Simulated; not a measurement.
# Molecular dynamics of Mg2Ti6H15, charge -1

Input file:

```yaml
crystal:
  lattice:
    - [0.0, 4.460475, 4.460475]
    - [4.460475, 0.0, 4.460475]
    - [4.460475, 4.460475, 0.0]
  atoms:
    - { symbol: Mg, position: [-0.01288155, -0.00709471, -0.01562612] }
    - { symbol: Ti, position: [-0.0278919, 0.00435409, 0.50900673] }
    - { symbol: Ti, position: [-0.01159063, 0.46106588, 0.02819524] }
    - { symbol: Ti, position: [0.46928035, -0.01734219, 0.01131539] }
    - { symbol: H, position: [0.35140297, 0.39309757, 0.923717] }
    - { symbol: H, position: [0.34482397, 0.8631914, 0.39184383] }
    - { symbol: H, position: [0.83472012, 0.38717379, 0.3598895] }
    - { symbol: H, position: [0.33389487, 0.40934862, 0.42479144] }
    - { symbol: H, position: [0.08940704, 0.16327183, 0.5593898] }
    - { symbol: H, position: [0.05577302, 0.67213769, 0.11420575] }
    - { symbol: H, position: [0.62075953, 0.11801076, 0.12750509] }
    - { symbol: H, position: [0.1108208, 0.11563619, 0.11601598] }
    - { symbol: Mg, position: [0.4682357, 0.50373586, 0.56189953] }
    - { symbol: Ti, position: [0.46572804, 0.49544751, 0.05854211] }
    - { symbol: Ti, position: [0.49319856, -0.00854572, 0.48498415] }
    - { symbol: Ti, position: [-0.01826656, 0.52154876, 0.50399418] }
    - { symbol: H, position: [0.85925049, 0.87655609, 0.37617731] }
    - { symbol: H, position: [0.82172305, 0.39923265, 0.82407757] }
    - { symbol: H, position: [0.36805703, 0.85088975, 0.85708812] }
    - { symbol: H, position: [0.84162133, 0.90283432, 0.89703009] }
    - { symbol: H, position: [0.52979618, 0.17458108, 0.64795447] }
    - { symbol: H, position: [0.06268888, 0.59111587, 0.68281611] }
    - { symbol: H, position: [0.60472401, 0.64273128, 0.6659473] }
total_charge: -1
basis:
  ecutwfc: 420.0
kpoints:
  mp_grid: { grid: [2, 2, 2] }
hamiltonian:
  xc: pbe
scf:
  occupations: { method: fermi_dirac, width: 0.05 }
  lower_state_search: "off"
md:
  timestep: 3.0
  n_steps: 160
  ensemble: nvt_langevin
  temperature: 1920.0
  initial_velocities: maxwell_boltzmann
  seed: 92994
  friction: 0.05
```

Run as:

```bash
$ dft run input.yaml --threads 1 --pin off --max-ram 3072MiB --backend cpu --events-out ev --progress --plain --runs-dir out
```

It goes on from the last frame of an earlier run, with new velocities.

Output, in part (step lines):

```
md step     0: t =     0.00 fs  T =  1836.5 K  F+E_penalty+E_count = -19078.47101319 eV  E_kin = 5.459942 eV  (9 SCF iters)
md step     1: t =     3.00 fs  T =  1574.8 K  F+E_penalty+E_count = -19077.54270197 eV  E_kin = 4.681806 eV  (9 SCF iters)
md step     2: t =     6.00 fs  T =  1433.6 K  F+E_penalty+E_count = -19077.85323466 eV  E_kin = 4.262018 eV  (9 SCF iters)
md step     3: t =     9.00 fs  T =  1667.3 K  F+E_penalty+E_count = -19077.40196891 eV  E_kin = 4.956955 eV  (9 SCF iters)
md step     4: t =    12.00 fs  T =  2026.5 K  F+E_penalty+E_count = -19077.67771525 eV  E_kin = 6.024630 eV  (9 SCF iters)
md step     5: t =    15.00 fs  T =  1843.0 K  F+E_penalty+E_count = -19077.30774393 eV  E_kin = 5.479213 eV  (9 SCF iters)
md step     6: t =    18.00 fs  T =  1308.3 K  F+E_penalty+E_count = -19076.40266411 eV  E_kin = 3.889480 eV  (9 SCF iters)
md step     7: t =    21.00 fs  T =  1752.4 K  F+E_penalty+E_count = -19076.43361659 eV  E_kin = 5.209986 eV  (9 SCF iters)
[... lines left out ...]
md step   160: t =   480.00 fs  T =  1713.3 K  F+E_penalty+E_count = -19073.18191910 eV  E_kin = 5.093520 eV  (9 SCF iters)
```

The steps, from the saved trajectory:

| time (fs) | T (K) | potential energy less start (eV) |
| --- | --- | --- |
| 0.0 | 1837 | 0.000 |
| 15.0 | 1843 | 1.163 |
| 30.0 | 1307 | 2.074 |
| 45.0 | 1635 | 2.071 |
| 60.0 | 1650 | 2.254 |
| 75.0 | 1668 | 2.020 |
| 90.0 | 2078 | 2.535 |
| 105.0 | 1553 | 3.183 |
| 120.0 | 1179 | 4.260 |
| 135.0 | 1584 | 4.516 |
| 150.0 | 1833 | 2.993 |
| 165.0 | 1957 | 5.059 |
| 180.0 | 2441 | 4.578 |
| 195.0 | 2239 | 6.908 |
| 210.0 | 1791 | 7.492 |
| 225.0 | 2121 | 6.149 |
| 240.0 | 2104 | 6.213 |
| 255.0 | 2415 | 6.393 |
| 270.0 | 2122 | 5.876 |
| 285.0 | 1267 | 6.226 |
| 300.0 | 1905 | 4.060 |
| 315.0 | 2039 | 3.056 |
| 330.0 | 1686 | 3.721 |
| 345.0 | 2427 | 4.307 |
| 360.0 | 2066 | 5.323 |
| 375.0 | 2365 | 4.393 |
| 390.0 | 2927 | 3.930 |
| 405.0 | 1519 | 5.935 |
| 420.0 | 1250 | 5.593 |
| 435.0 | 1650 | 5.606 |
| 450.0 | 2277 | 5.360 |
| 465.0 | 1938 | 5.355 |
| 480.0 | 1713 | 5.289 |

All steps were run. A step of 3 fs is long for free X–H stretches (periods near 10 fs) and can bias their spread and the temperature. A run of 0.48 ps of so small a system gives no equilibrium averages. Limits of this set-up: coarse k mesh, charged cell in a uniform background, uncorrected.

Mean squared displacements from the first frame to the last, about the centre of mass: Mg 0.23 Å², Ti 0.08 Å², H 4.22 Å².

Last frame:

```xyz
23
Lattice="0.0000 4.4605 4.4605 4.4605 0.0000 4.4605 4.4605 4.4605 0.0000" Properties=species:S:1:pos:R:3
Mg 0.049 -0.857 -0.440
Ti 2.350 1.581 0.124
Ti 2.377 -0.176 2.375
Ti -0.285 1.537 2.084
H 6.136 5.453 3.306
H 5.604 4.995 5.963
H 3.631 5.084 8.268
H 1.216 2.762 3.021
H 2.701 3.027 0.913
H 3.782 1.101 0.992
H 2.864 3.765 3.905
H 1.210 0.838 1.376
Mg 4.610 3.972 4.465
Ti 2.486 2.199 4.365
Ti 2.249 4.016 2.250
Ti 4.877 1.982 2.315
H 5.651 4.982 8.189
H 4.113 8.458 6.650
H 7.909 5.180 5.101
H 8.756 6.622 4.276
H 4.198 7.495 2.079
H 6.872 2.355 2.888
H 6.428 7.162 5.679
```

Run time: 12 min on 1 thread of Intel(R) Xeon(R) 6975P-C (Granite Rapids), with other jobs on the host, peak memory 0.61 GiB.
